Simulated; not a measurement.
# ZrN+ (triplet): one geometry, many settings

Aim: run ZrN+ (triplet) at one geometry under a spread of methods and options, and see what each costs and gives.

The runs use an electronic-structure code, Gaussian basis; the settings change from run to run.

21 further runs of the same task are left out: 8 for a known fault of the program, 3 that didn't finish, 10 set aside as unsound or not needed.

## (1) What is computed

The geometry is a PBE0/def2-TZVP stationary point (not a proven minimum) of the parent state, kept for this charge and spin. No spin-orbit coupling is included. Elements past krypton take def2 core potentials.

2 atoms, charge 1, spin multiplicity 3.

Atoms are counted from 1 here; the program's logs count them from 0.

Bond lengths: Zr1–N2 1.771 Å.

## (2) MP2 on UHF/def2-SVP

The input, in.yaml:

```yaml
crystal:
  periodic: [false, false, false]
  atoms:
    - {symbol: Zr, position_ang: [0.000000, 0.000000, 0.000000]}
    - {symbol: N, position_ang: [0.000000, 0.000000, 1.771293]}
basis:
  gaussian: {orbitals: def2-SVP}
total_charge: 1
magnetization: {spin_polarized: true, initial_magnetization: 2}
correlation: {method: mp2, electrons: outside_noble_gas}
scf: {lower_state_search: off}
output: {forces: true}
```

The run is started by

```
$ dft run in.yaml --threads 1 --pin off --events-out ev --progress --plain --max-ram 2393MiB
```

The program printed:

```text
Functional definition: HF
  name "HF"
  cite "Fock, Z. Phys. 61, 126 (1930) doi:10.1007/BF01340294"
  parent pbe
  exchange = exact_x
  correlation = 0
these checks for a lower state are left out or cut short: starts, cluster_reference, orbital_swaps, neighbouring_geometries, increment
470 factors; integrals over basis functions are off by at most 9.2e-4 eV
mean field evaluation 1: about -2721.5671 eV, gradient 5.2e1 eV
mean field evaluation 2: about -2721.5746 eV, gradient 5.2e1 eV
mean field evaluation 4: about -2736.0101 eV, gradient 4.5e0 eV
mean field evaluation 8: about -2736.2326 eV, gradient 6.4e-1 eV
mean field evaluation 16: about -2736.3874 eV, gradient 4.0e-2 eV
mean field -2736.74531242 eV, -100.5735351987 hartree, gradient 8.8e-6 eV, S^2 2.134008; 0 other end points of the search recorded, 0 dependent functions left out
5 core orbitals not correlated: weight in the atoms' cores, before any rotation towards them, 0.960 or more for the frozen orbitals, at most 0.030 for the correlated occupied ones
reference -2736.74531242 eV, -100.5735351987 hartree; 5, 3 occupied and 35, 37 virtual orbitals, 470 factors
second order -5.50473396 eV of doubles, -0.00000000 eV of singles
the calculation of the forces begins
mean field evaluation 32: about -2736.7453 eV, gradient 8.8e-6 eV
Total energy: -2742.25004637 eV, -100.7758304404 hartree
Atom 0 at     0.000000     0.000000     0.000000 Å, force     0.000000     0.000000     6.269666 eV/Å
Atom 1 at     0.000000     0.000000     1.771293 Å, force    -0.000000    -0.000000    -6.269666 eV/Å
Dipole moment:     0.000000    -0.000000    -1.525530 e Å
Checks for a lower state left out: starts, cluster_reference, orbital_swaps, neighbouring_geometries, increment
```

Wall time 0.63 s (1 thread of Arm Neoverse V2, shared host).

From the report: ⟨S²⟩ of the determinant 2.134 (pure triplet: 2.00).

## (3) CCSD on ROHF/def2-mTZVP

The input, in.yaml:

```yaml
crystal:
  periodic: [false, false, false]
  atoms:
    - {symbol: Zr, position_ang: [0.000000, 0.000000, 0.000000]}
    - {symbol: N, position_ang: [0.000000, 0.000000, 1.771293]}
basis:
  gaussian: {orbitals: def2-mTZVP}
total_charge: 1
magnetization: {spin_polarized: false, initial_magnetization: 2}
correlation: {method: ccsd, electrons: valence}
```

Launched as before.

The program printed, shortened:

```text
Functional definition: HF
  name "HF"
  cite "Fock, Z. Phys. 61, 126 (1930) doi:10.1007/BF01340294"
  parent pbe
[...]
542 factors; integrals over basis functions are off by at most 5.2e-4 eV
[...]
mean field -2738.24827427 eV, -100.6287680281 hartree, gradient 1.2e-6 eV, S^2 2.000000; 30 other end points of the search recorded, 0 dependent functions left out
[...]
determinant -2738.24827427 eV, -100.6287680281 hartree, with singles and doubles -2747.93144483 eV, -100.9846179827 hartree
determinant -2738.05535060 eV, -100.6216782141 hartree, with singles and doubles -2747.57487400 eV, -100.9715142465 hartree
determinant -2738.02138120 eV, -100.6204298614 hartree, with singles and doubles -2747.49904621 eV, -100.9687276264 hartree
determinant -2737.74143255 eV, -100.6101419386 hartree, with singles and doubles -2748.09356350 eV, -100.9905757338 hartree
[...]
determinant -2735.24608364 eV, -100.5184395573 hartree, with singles and doubles -2745.15992653 eV, -100.8827665638 hartree
determinant -2735.21290732 eV, -100.5172203500 hartree, with singles and doubles -2744.85339969 eV, -100.8715019100 hartree
determinant -2738.24827427 eV, -100.6287680281 hartree, with singles and doubles -2747.93453362 eV, -100.9847314935 hartree
determinant -2738.05535060 eV, -100.6216782141 hartree, with singles and doubles -2747.73411339 eV, -100.9773661859 hartree
determinant -2737.74143255 eV, -100.6101419386 hartree, with singles and doubles -2748.09679754 eV, -100.9906945825 hartree
1 core orbitals not correlated: weight in the atoms' cores, before any rotation towards them, 1.000 or more for the frozen orbitals, at most 0.000 for the correlated occupied ones
reference -2737.74143255 eV, -100.6101419386 hartree; 9, 7 occupied and 42, 44 virtual orbitals, 542 factors
second order -10.56136071 eV of doubles, -0.09228976 eV of singles
cycle   1  -10.35536151 eV  change    3.5e-6 eV  update   4.9e-6
Total energy: -2748.09679407 eV, -100.9906944550 hartree
```

Wall time 20 s (1 thread of Arm Neoverse V2, shared host).

From the report: correlation -10.3554 eV; T1 0.025; largest double amplitude 0.07.

## (4) CISD/def2-SVP

The input, in.yaml:

```yaml
crystal:
  periodic: [false, false, false]
  atoms:
    - {symbol: Zr, position_ang: [0.000000, 0.000000, 0.000000]}
    - {symbol: N, position_ang: [0.000000, 0.000000, 1.771293]}
basis:
  gaussian: {orbitals: def2-SVP}
total_charge: 1
magnetization: {spin_polarized: false, initial_magnetization: 2}
hamiltonian: {pseudopotentials: {relativity: none}}
correlation: {active_space: {ras: {orbitals: [7, 2, 35], electrons: 16, max_holes: 2, max_particles: 2}, fixed_orbitals: true}}
```

Same command.

The program printed, shortened:

```text
Functional definition: HF
  name "HF"
  cite "Fock, Z. Phys. 61, 126 (1930) doi:10.1007/BF01340294"
  parent pbe
[...]
470 factors; integrals over basis functions are off by at most 9.2e-4 eV
[...]
mean field -2736.52395616 eV, -100.5654005063 hartree, gradient 2.3e-6 eV, S^2 2.000000; 17 other end points of the search recorded, 0 dependent functions left out
reference -2736.52395616 eV, -100.5654005063 hartree; 10, 8 occupied and 35, 37 virtual orbitals, 470 factors
state -2745.12886635 eV, -100.8816251232 hartree
Total energy: -2745.12886635 eV, -100.8816251232 hartree
```

Wall time 8.5 s (1 thread of Arm Neoverse V2, shared host).

From the report: 133,004 determinants.

## (5) BCCD on UHF/def2-SVP

The input, in.yaml:

```yaml
crystal:
  periodic: [false, false, false]
  atoms:
    - {symbol: Zr, position_ang: [0.000000, 0.000000, 0.000000]}
    - {symbol: N, position_ang: [0.000000, 0.000000, 1.771293]}
basis:
  gaussian: {orbitals: def2-SVP, fitting: {mean_field: def2-universal-jkfit}, point_charges: [{charge: -0.50, position_ang: [4.041, -0.740, 0.315]}]}
total_charge: 1
magnetization: {spin_polarized: true, initial_magnetization: 2}
correlation: {method: bccd, electrons: valence}
output: {forces: true}
```

Same command.

The program printed, shortened:

```text
Functional definition: HF
  name "HF"
  cite "Fock, Z. Phys. 61, 126 (1930) doi:10.1007/BF01340294"
  parent pbe
[...]
332 factors; integrals over basis functions are off by at most 7.0e-2 eV
[...]
mean field -2738.53507580 eV, -100.6393077898 hartree, gradient 2.3e-10 eV, S^2 2.134372; 32 other end points of the search recorded, 0 dependent functions left out
determinant -2738.53507580 eV, -100.6393077898 hartree, with singles and doubles -2747.75499678 eV, -100.9781336366 hartree
determinant -2738.53436755 eV, -100.6392817621 hartree, with singles and doubles -2747.74349231 eV, -100.9777108550 hartree
determinant -2738.21086469 eV, -100.6273932512 hartree, with singles and doubles -2747.36523939 eV, -100.9638103167 hartree
determinant -2738.20371002 eV, -100.6271303222 hartree, with singles and doubles -2747.30653448 eV, -100.9616529507 hartree
[...]
determinant -2738.15352994 eV, -100.6252862382 hartree, with singles and doubles -2747.26264443 eV, -100.9600400213 hartree
1 core orbitals not correlated: weight in the atoms' cores, before any rotation towards them, 1.000 or more for the frozen orbitals, at most 0.000 for the correlated occupied ones
reference -2738.53507580 eV, -100.6393077898 hartree; 9, 7 occupied and 35, 37 virtual orbitals, 332 factors
second order -8.96014515 eV of doubles, -0.00000000 eV of singles
cycle   1  -9.08688338 eV  change    1.6e-1 eV  update   4.4e-2
[...]
cycle  23  -9.16318478 eV  change   9.3e-10 eV  update   1.9e-9
WARN: the results are in doubt because among natural orbitals full CI differs from the method by -0.138 eV
[...]
Total energy: -2747.69826058 eV, -100.9760486196 hartree
Atom 0 at     0.000000     0.000000     0.000000 Å, force     0.687948    -0.125979     1.017567 eV/Å
Atom 1 at     0.000000     0.000000     1.771293 Å, force    -0.205806     0.037688    -0.889772 eV/Å
Dipole moment:     0.067775    -0.012411    -1.088886 e Å
In doubt: among natural orbitals full CI differs from the method by -0.138 eV
```

Run time: 41 s. Hardware: 1 thread of Arm Neoverse V2, shared host.

From the report: ⟨S²⟩ of the determinant 2.134 (pure triplet: 2.00); correlation -9.1632 eV; largest double amplitude 0.08. The program marks this result as in doubt; its last lines say why.

## (6) CCSDT on ROHF/def2-SVP

The input, in.yaml:

```yaml
crystal:
  periodic: [false, false, false]
  atoms:
    - {symbol: Zr, position_ang: [0.000000, 0.000000, 0.000000]}
    - {symbol: N, position_ang: [0.000000, 0.000000, 1.771293]}
basis:
  gaussian: {orbitals: def2-SVP}
total_charge: 1
magnetization: {spin_polarized: false, initial_magnetization: 2}
correlation: {method: ccsdt, electrons: outside_noble_gas, diis_vectors: 1}
scf: {lower_state_search: full}
output: {forces: true}
```

The command is unchanged.

The program printed, shortened:

```text
Functional definition: HF
  name "HF"
  cite "Fock, Z. Phys. 61, 126 (1930) doi:10.1007/BF01340294"
  parent pbe
[...]
811 factors; integrals over basis functions are off by at most 1.9e-7 eV
[...]
mean field -2736.52401376 eV, -100.5654026231 hartree, gradient 7.3e-6 eV, S^2 2.000000; 34 other end points of the search recorded, 0 dependent functions left out
[...]
determinant -2736.52401376 eV, -100.5654026231 hartree, with singles and doubles -2742.41060049 eV, -100.7817306953 hartree
determinant -2736.26902555 eV, -100.5560319790 hartree, with singles and doubles -2742.00783419 eV, -100.7669293068 hartree
determinant -2736.23771261 eV, -100.5548812497 hartree, with singles and doubles -2741.97502657 eV, -100.7657236489 hartree
determinant -2736.02120780 eV, -100.5469248447 hartree, with singles and doubles -2742.12458874 eV, -100.7712199573 hartree
[...]
determinant -2736.23771261 eV, -100.5548812497 hartree, with singles and doubles -2741.98188459 eV, -100.7659756765 hartree
determinant -2736.02120780 eV, -100.5469248447 hartree, with singles and doubles -2742.12713173 eV, -100.7713134107 hartree
5 core orbitals not correlated: weight in the atoms' cores, before any rotation towards them, 0.968 or more for the frozen orbitals, at most 0.025 for the correlated occupied ones
reference -2736.52401376 eV, -100.5654026231 hartree; 5, 3 occupied and 35, 37 virtual orbitals, 811 factors
second order -5.84331760 eV of doubles, -0.07717275 eV of singles
cycle   1  -5.38978025 eV  change    5.3e-1 eV  update   1.7e-1
[...]
cycle  82  -6.29390653 eV  change   -1.2e-7 eV  update   1.2e-7
[...]
Total energy: -2742.81792029 eV, -100.7966994218 hartree
Atom 0 at     0.000000     0.000000     0.000000 Å, force    -0.000000    -0.000000    -0.614559 eV/Å
Atom 1 at     0.000000     0.000000     1.771293 Å, force     0.000000    -0.000000     0.614559 eV/Å
Dipole moment:    -0.000000     0.000000    -1.108983 e Å
```

Wall time 2.1 min (1 thread of Arm Neoverse V2, shared host); peak memory 0.74 GiB.

From the report: correlation -6.2939 eV; T1 0.036; largest double amplitude 0.09.

## (7) The runs in one table

 † marks a result that the program doubts.

```csv
level,correlated,functions,energy (eV),time
MP2 on UHF/def2-SVP,outside noble gas,45,-2742.2500,0.63 s
CCSD on ROHF/def2-mTZVP,valence,52,-2748.0968,20 s
CISD/def2-SVP,valence,45,-2745.1289,8.5 s
BCCD on UHF/def2-SVP (beside a point charge) †,valence,45,-2747.6983,41 s
CCSDT on ROHF/def2-SVP,outside noble gas,45,-2742.8179,2.1 min
```

## (8) Outcome

| quantity | value |
| --- | --- |
| runs | 5 |
| quickest | MP2 on UHF/def2-SVP, 0.63 s |
| slowest | CCSDT on ROHF/def2-SVP, 2.1 min |

Total energies in different bases, with other cores or another treatment of relativity can't be set against each other. CCSDT on ROHF/def2-SVP took 202 times as long as MP2 on UHF/def2-SVP; the jobs differ in more than the method.
